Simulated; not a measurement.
# GaH8NO2Si2: trial inputs and their diagnosis

Aim: try 3 inputs for GaH8NO2Si2 as typed, read how each ends, and find what has to change.

Method: the settings change from run to run; program: unnamed code, Gaussian basis.

**1. The molecule**

The structure was relaxed beforehand with PBE0-D4 in a triple-zeta def2 set.

SMILES `[NH2][Ga]([O][SiH3])[O][SiH3]`, 14 atoms, charge 0, spin multiplicity 1.

Atoms are counted from 1 here; the program's logs count them from 0.

Bond lengths: N1–Ga2 1.794 Å, N1–H7 1.005 Å, N1–H8 1.005 Å, Ga2–O3 1.771 Å, Ga2–O5 1.771 Å, O3–Si4 1.631 Å, Si4–H9 1.488 Å, Si4–H10 1.491 Å, Si4–H11 1.486 Å, O5–Si6 1.631 Å, Si6–H12 1.486 Å, Si6–H13 1.488 Å, Si6–H14 1.491 Å. Angles: Ga2–N1–H7 121.3°, Ga2–N1–H8 121.3°, H7–N1–H8 112.6°, N1–Ga2–O3 120.4°, N1–Ga2–O5 120.4°, O3–Ga2–O5 119.1°, Ga2–O3–Si4 139.5°, O3–Si4–H9 110.8°, O3–Si4–H10 111.2°, O3–Si4–H11 108.8°, H9–Si4–H10 108.3°, H9–Si4–H11 109.0°, H10–Si4–H11 108.7°, Ga2–O5–Si6 139.5°, O5–Si6–H12 108.8°, O5–Si6–H13 110.8°, O5–Si6–H14 111.2°, H12–Si6–H13 108.9° and more.

**2. Try 1**

Input file in.yaml:

```yaml
crystal:
  periodic: [false, false, false]
  atoms:
    - {symbol: N, position_ang: [-0.860220, -2.087397, 2.067782]}
    - {symbol: Ga, position_ang: [-0.324743, -0.865355, 0.868460]}
    - {symbol: O, position_ang: [0.266888, -1.369764, -0.722889]}
    - {symbol: Si, position_ang: [0.859395, -0.709736, -2.091756]}
    - {symbol: O, position_ang: [-0.459402, 0.863546, 1.228187]}
    - {symbol: Si, position_ang: [-0.280053, 2.303473, 0.483276]}
    - {symbol: H, position_ang: [-0.631007, -3.060158, 1.959628]}
    - {symbol: H, position_ang: [-1.038324, -1.836070, 3.024660]}
    - {symbol: H, position_ang: [-0.242971, -0.326001, -3.014666]}
    - {symbol: H, position_ang: [1.667785, 0.507622, -1.797069]}
    - {symbol: H, position_ang: [1.728901, -1.707953, -2.767203]}
    - {symbol: H, position_ang: [-1.137358, 3.306393, 1.167186]}
    - {symbol: H, position_ang: [1.135839, 2.757730, 0.543558]}
    - {symbol: H, position_ang: [-0.684729, 2.223680, -0.949153]}
basis:
  gaussian: {orbitals: def2-SVP, point_charges: [{charge: 0.50, position_ang: [6.483, 0.295, 0.532]}]}
total_charge: 3
magnetization: {spin_polarized: true, initial_magnetization: 1}
hamiltonian: {xc: {name: BHLYP}}
scf: {lower_state_search: light}
```

Command:

```sh
$ dft run in.yaml --threads 4 --pin off --events-out ev --progress --plain --max-ram 11315MiB
```

What it wrote:

```text
Functional definition: BHLYP
  name "BHLYP"
  cite "Becke, J. Chem. Phys. 98, 1372 (1993) doi:10.1063/1.464304"
  cite "Becke, Phys. Rev. A 38, 3098 (1988) doi:10.1103/PhysRevA.38.3098"
  cite "Lee, Yang & Parr, Phys. Rev. B 37, 785 (1988) doi:10.1103/PhysRevB.37.785"
  parameter a = 0.5
  exchange = (1 - a)*b88_x + a*exact_x
  correlation = lyp_c
1457 factors; integrals over basis functions are off by at most 1.2e-3 eV
mean field evaluation 1: about -73736.8469 eV, gradient 1.0e2 eV
mean field evaluation 2: about -73529.6809 eV, gradient 2.1e2 eV
mean field evaluation 4: about -73762.3739 eV, gradient 5.2e1 eV
mean field evaluation 8: about -73786.0779 eV, gradient 3.6e0 eV
mean field evaluation 16: about -73786.3496 eV, gradient 1.0e-1 eV
mean field evaluation 32: about -73786.3526 eV, gradient 6.2e-4 eV
mean field evaluation 64: about -73786.3451 eV, gradient 7.1e-2 eV
mean field evaluation 96: about -73786.2178 eV, gradient 5.4e-1 eV
mean field -73786.35256814 eV, -2711.5984426929 hartree, gradient 2.1e-5 eV, S^2 1.794354; 7 other end points of the search recorded, 0 dependent functions left out
reference -73786.35277860 eV, -2711.5984504272 hartree; 44, 43 occupied and 106, 107 virtual orbitals, 1457 factors
Total energy: -73786.35277860 eV, -2711.5984504272 hartree
```

Run time: 75 s. Hardware: 4 threads of Intel Xeon at 2.50GHz, shared host; peak memory 0.71 GiB.

What is wrong: The run converged, but a converged run isn't a right one. The charge is far from anything that the molecule holds. The typed spin has to follow the charge. It asks for charge +3; the species has 0. Its energy belongs to another ion. Cure: type the charge that the molecule really has, and remove the point charge.

**3. Try 2**

Input file in.yaml:

```yaml
crystal:
  periodic: [false, false, false]
  atoms:
    - {symbol: N, position_ang: [-0.860220, -2.087397, 2.067782]}
    - {symbol: Ga, position_ang: [-0.324743, -0.865355, 0.868460]}
    - {symbol: O, position_ang: [0.266888, -1.369764, -0.722889]}
    - {symbol: Si, position_ang: [0.859395, -0.709736, -2.091756]}
    - {symbol: O, position_ang: [-0.459402, 0.863546, 1.228187]}
    - {symbol: Si, position_ang: [-0.280053, 2.303473, 0.483276]}
    - {symbol: H, position_ang: [-0.631007, -3.060158, 1.959628]}
    - {symbol: H, position_ang: [-1.038324, -1.836070, 3.024660]}
    - {symbol: H, position_ang: [-0.242971, -0.326001, -3.014666]}
    - {symbol: H, position_ang: [1.667785, 0.507622, -1.797069]}
    - {symbol: H, position_ang: [1.728901, -1.707953, -2.767203]}
    - {symbol: H, position_ang: [-1.137358, 3.306393, 1.167186]}
    - {symbol: H, position_ang: [1.135839, 2.757730, 0.543558]}
    - {symbol: H, position_ang: [-0.684729, 2.223680, -0.949153]}
basis:
  gaussian: {orbitals: x2c-TZVPPall, fitting: {mean_field: cc-pVTZ-jkfit}}
hamiltonian: {xc: {name: PBE1PBE}}
scf: {lower_state_search: light}
output: {forces: true}
```

The command is unchanged.

What it wrote:

```text
Error: YAML parse error: error: line 20 column 19: hamiltonian.xc: no functional is named "PBE1PBE"; the names, which are not case-sensitive, are SVWN5, SPW92, PBE, PBE0, PBEsol, revPBE, revPBE0, RPBE, rPW86-PBE, HSE06, wPBEh, LC-wPBE, HISS, HF, BLYP, B3LYP, B3LYP5, BHLYP, CAM-B3LYP, r2SCAN, r2SCANh, r2SCAN0, r2SCAN50, B97, wB97, wB97X, wB97X-V, B97M-V, wB97M-V, B2PLYP, B2GP-PLYP, PBE0-DH, PBE-QIDH
  --> <input>:20:19
   |
18 | basis:
19 |   gaussian: {orbitals: x2c-TZVPPall, fitting: {mean_field: cc-pVTZ-jkfit}}
20 | hamiltonian: {xc: {name: PBE1PBE}}
   |                   ^ hamiltonian.xc: no functional is named "PBE1PBE"; the names, which are not case-sensitive, are SVWN5, SPW92, PBE, PBE0, PBEsol, revPBE, revPBE0, RPBE, rPW86-PBE, HSE06, wPBEh, LC-wPBE, HISS, HF, BLYP, B3LYP, B3LYP5, BHLYP, CAM-B3LYP, r2SCAN, r2SCANh, r2SCAN0, r2SCAN50, B97, wB97, wB97X, wB97X-V, B97M-V, wB97M-V, B2PLYP, B2GP-PLYP, PBE0-DH, PBE-QIDH
21 | scf: {lower_state_search: light}
22 | output: {forces: true}
   |
```

It took 0.05 s on 4 threads of Intel Xeon at 2.50GHz, shared host.

Diagnosis: Refused before any calculation. The method's name isn't one that the program takes here. Fix: name a functional that the program knows.

**4. Try 3**

Input file in.yaml:

```yaml
crystal:
  periodic: [false, false, false]
  atoms:
    - {symbol: N, position_ang: [-0.860220, -2.087397, 2.067782]}
    - {symbol: Ga, position_ang: [-0.324743, -0.865355, 0.868460]}
    - {symbol: O, position_ang: [0.266888, -1.369764, -0.722889]}
    - {symbol: Si, position_ang: [0.859395, -0.709736, -2.091756]}
    - {symbol: O, position_ang: [-0.459402, 0.863546, 1.228187]}
    - {symbol: Si, position_ang: [-0.280053, 2.303473, 0.483276]}
    - {symbol: H, position_ang: [-0.631007, -3.060158, 1.959628]}
    - {symbol: H, position_ang: [-1.038324, -1.836070, 3.024660]}
    - {symbol: H, position_ang: [-0.242971, -0.326001, -3.014666]}
    - {symbol: H, position_ang: [1.667785, 0.507622, -1.797069]}
    - {symbol: H, position_ang: [1.728901, -1.707953, -2.767203]}
    - {symbol: H, position_ang: [-1.137358, 3.306393, 1.167186]}
    - {symbol: H, position_ang: [1.135839, 2.757730, 0.543558]}
    - {symbol: H, position_ang: [-0.684729, 2.223680, -0.949153]}
basis:
  gaussian: {orbitals: cc-pVDZ, final_grid: {core_spheres: 8, valence_spheres: 7, degree: 23}}
hamiltonian: {xc: {name: wB97X-D}, pseudopotentials: {relativity: scalar}}
correlation: {electrons: outside_noble_gas}
output: {forces: true}
```

Same command.

What it wrote:

```text
Error: YAML parse error: error: line 20 column 19: hamiltonian.xc: no functional is named "wB97X-D"; the names, which are not case-sensitive, are SVWN5, SPW92, PBE, PBE0, PBEsol, revPBE, revPBE0, RPBE, rPW86-PBE, HSE06, wPBEh, LC-wPBE, HISS, HF, BLYP, B3LYP, B3LYP5, BHLYP, CAM-B3LYP, r2SCAN, r2SCANh, r2SCAN0, r2SCAN50, B97, wB97, wB97X, wB97X-V, B97M-V, wB97M-V, B2PLYP, B2GP-PLYP, PBE0-DH, PBE-QIDH
  --> <input>:20:19
   |
18 | basis:
19 |   gaussian: {orbitals: cc-pVDZ, final_grid: {core_spheres: 8, valence_spheres: 7, d…
20 | hamiltonian: {xc: {name: wB97X-D}, pseudopotentials: {relativity: scalar}}
   |                   ^ hamiltonian.xc: no functional is named "wB97X-D"; the names, which are not case-sensitive, are SVWN5, SPW92, PBE, PBE0, PBEsol, revPBE, revPBE0, RPBE, rPW86-PBE, HSE06, wPBEh, LC-wPBE, HISS, HF, BLYP, B3LYP, B3LYP5, BHLYP, CAM-B3LYP, r2SCAN, r2SCANh, r2SCAN0, r2SCAN50, B97, wB97, wB97X, wB97X-V, B97M-V, wB97M-V, B2PLYP, B2GP-PLYP, PBE0-DH, PBE-QIDH
21 | correlation: {electrons: outside_noble_gas}
22 | output: {forces: true}
   |
```

Wall time 0.05 s (4 threads of Intel Xeon at 2.50GHz, shared host).

What is wrong: The program refused the input. The method's name isn't one that the program takes here. Fix: name a functional that the program knows.

**5. How the tries ended**

| try | level | ended | cause | time |
| --- | --- | --- | --- | --- |
| 1 | BHLYP/def2-SVP | converged | the charge is far from anything that the molecule holds | 75 s |
| 2 | PBE1PBE/x2c-TZVPPall | refused | the method's name isn't one that the program takes here | 0.05 s |
| 3 | wB97X-D/cc-pVDZ | refused | the method's name isn't one that the program takes here | 0.05 s |

**Reading.** 1 converged, 2 refused. A refusal costs next to no computing time. The dangerous case is the input that converges on a wrong geometry, charge, spin, basis or grid: often only a look at the input shows it.
